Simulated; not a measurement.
# La (P6_3/mmc): equation of state with a fit

Where is the equilibrium volume of La (P6_3/mmc), and how stiff is it? Wanted for La (P6_3/mmc): an equation of state with a fit.

Computed with an electronic-structure code, driven from Python. Level of theory: DFT PBE, plane waves, PAW.

### Step 1. The structure

It takes space group P6_3/mmc (No. 194, hexagonal). Conventional cell: a = 3.750 Å, b = 3.750 Å, c = 6.070 Å, α = 90.00°, β = 90.00°, γ = 120.00°. La (site symmetry -6m2) has 12 La at 3.73 to 3.75 Å in its first shell of neighbours.

The script holds or builds the structure itself.

### Step 2. The code

Input file la_eos.py:

```python
"""Bulk modulus of La from an E(V) curve."""

import warnings

import dft as az
import numpy as np

vectors0 = np.array([
    [3.75, 0.0, 0.0],
    [-1.875, 3.24759526, 0.0],
    [0.0, 0.0, 6.07],
])
sites = [
    ("La", [1 / 3, 2 / 3, 0.25]),
    ("La", [2 / 3, 1 / 3, 0.75]),
]


def make_crystal(cell):
    crystal = az.Crystal(lattice=az.Lattice.of(cell))
    for symbol, position in sites:
        crystal = crystal.atom(symbol, position)
    return crystal


def main() -> None:
    warnings.simplefilter("ignore", az.DeckWarning)

    # uniform scaling of the cell
    volumes, energies = [], []
    for scale in np.linspace(0.88, 1.12, 7):
        cell = vectors0 * scale ** (1 / 3)
        calc = make_crystal(cell).calculation()
        calc = calc.functional("pbe")
        calc = calc.basis(420)
        calc = calc.occupations("Methfessel-Paxton", width=200 * az.meV).scf(tolerance=1e-07, max_iterations=200, extra_bands=12, lower_state_search="off")
        calc = calc.kpoints(10, 10, 6)
        data = calc.run().report
        volumes.append(abs(np.linalg.det(cell)) / len(sites))
        energies.append(data["free_energy_ev"] / len(sites))
        print(f"V = {volumes[-1]:8.4f} A^3/atom  F = {energies[-1]:.5f} eV/atom")

    # third-order Birch-Murnaghan: a cubic in V^(-2/3)
    x = np.array(volumes) ** (-2 / 3)
    poly = np.polynomial.Polynomial.fit(x, energies, 3).convert()
    roots = poly.deriv().roots()
    x0 = min((r.real for r in roots if abs(r.imag) < 1e-9 and poly.deriv(2)(r.real) > 0), key=lambda r: abs(r - x.mean()))
    v0 = x0 ** -1.5
    b0 = 4 / 9 * poly.deriv(2)(x0) * v0 ** (-7 / 3) * 160.21766
    b1 = 4 + 2 / 3 * x0 * poly.deriv(3)(x0) / poly.deriv(2)(x0)
    print(f"V0 = {v0:.4f} A^3/atom, B0 = {b0:.1f} GPa, dB/dP = {b1:.2f}")


if __name__ == "__main__":
    main()
```

### Step 3. What the engine is handed

The engine receives this input (first run):

```yaml
crystal:
  lattice:
    - [3.593564892797088, 0.0, 0.0]
    - [-1.796782446398544, 3.1121184832933952, 0.0]
    - [0.0, 0.0, 5.8167837064742205]
  atoms:
    - { symbol: La, position: [0.3333333333333333, 0.6666666666666666, 0.25] }
    - { symbol: La, position: [0.6666666666666666, 0.3333333333333333, 0.75] }
basis:
  ecutwfc: 420.0
kpoints:
  mp_grid:
    grid: [10, 10, 6]
hamiltonian:
  xc: pbe
scf:
  max_iter: 200
  n_extra_bands: 12
  convergence:
    dr2_threshold: 1.0e-07
  lower_state_search: "off"
  occupations:
    method: methfessel_paxton
    width: 0.2
```

### Step 4. Launch

Started as:

```bash
> python la_eos.py
```

What it wrote:

```text
V =  32.5263 A^3/atom  F = -6250.00713 eV/atom
V =  34.0048 A^3/atom  F = -6250.03970 eV/atom
V =  35.4832 A^3/atom  F = -6250.05926 eV/atom
V =  36.9617 A^3/atom  F = -6250.06748 eV/atom
V =  38.4402 A^3/atom  F = -6250.06586 eV/atom
V =  39.9186 A^3/atom  F = -6250.05573 eV/atom
V =  41.3971 A^3/atom  F = -6250.03826 eV/atom
V0 = 37.4352 A^3/atom, B0 = 25.7 GPa, dB/dP = 2.63
```

It took 19 s on 1 thread of Arm Neoverse V2, shared host; peak memory 0.44 GiB.

### Step 5. What changed from run to run

The engine's inputs for some of the other runs:

Run 3, against run 1:

```diff
@@ -3,3 +3,3 @@
-    - [3.593564892797088, 0.0, 0.0]
-    - [-1.796782446398544, 3.1121184832933952, 0.0]
-    - [0.0, 0.0, 5.8167837064742205]
+    - [3.6993181114957054, 0.0, 0.0]
+    - [-1.8496590557478527, 3.2037034571001612, 0.0]
+    - [0.0, 0.0, 5.987962916474382]
```

Run 5, against run 1:

```diff
@@ -3,3 +3,3 @@
-    - [3.593564892797088, 0.0, 0.0]
-    - [-1.796782446398544, 3.1121184832933952, 0.0]
-    - [0.0, 0.0, 5.8167837064742205]
+    - [3.7993477643256646, 0.0, 0.0]
+    - [-1.8996738821628323, 3.2903316774708338, 0.0]
+    - [0.0, 0.0, 6.149877581188476]
```

Run 7, against run 1:

```diff
@@ -3,3 +3,3 @@
-    - [3.593564892797088, 0.0, 0.0]
-    - [-1.796782446398544, 3.1121184832933952, 0.0]
-    - [0.0, 0.0, 5.8167837064742205]
+    - [3.894370576388328, 0.0, 0.0]
+    - [-1.947185288194164, 3.3726238465499208, 0.0]
+    - [0.0, 0.0, 6.303687839647241]
```

### Step 6. The engine's runs

One row for each of the 7 runs:

```
run  volume (Å³/atom)  energy from run 4 (meV/atom)  SCF cycles  CPU time (s)
  1            32.526                         60.35           5           2.3
  2            34.005                         27.78           5           2.2
  3            35.483                          8.22           5           2.5
  4            36.962                          0.00           5           2.6
  5            38.440                          1.62           5           2.9
  6            39.919                         11.75           6           3.1
  7            41.397                         29.22           6           3.1
```

Energies are free energies F = E - TS of the smeared occupations. 

### Step 7. Summary of results

| quantity | value |
| --- | --- |
| runs compared | 7 |
| range of energy | 60.35 meV/atom |
| lowest point, volume (Å³/atom) | 36.962 |
| equilibrium volume (fit) | 37.44 Å³/atom |
| bulk modulus (fit) | 26 GPa |

What this shows: A third-order Birch-Murnaghan fit through the 7 points has its minimum at 37.44 Å³ an atom, 1.3 % above the typed cell, with a bulk modulus of 26 GPa and dB/dP = 2.6. From that minimum the energy rises by 60.8 meV an atom on the compressed side and 29.7 meV on the expanded side. Shape and fractional positions are held along the curve, so the bulk modulus is an upper value where they are free to relax, by a factor of two or more in layered or hydrogen-bonded cells.
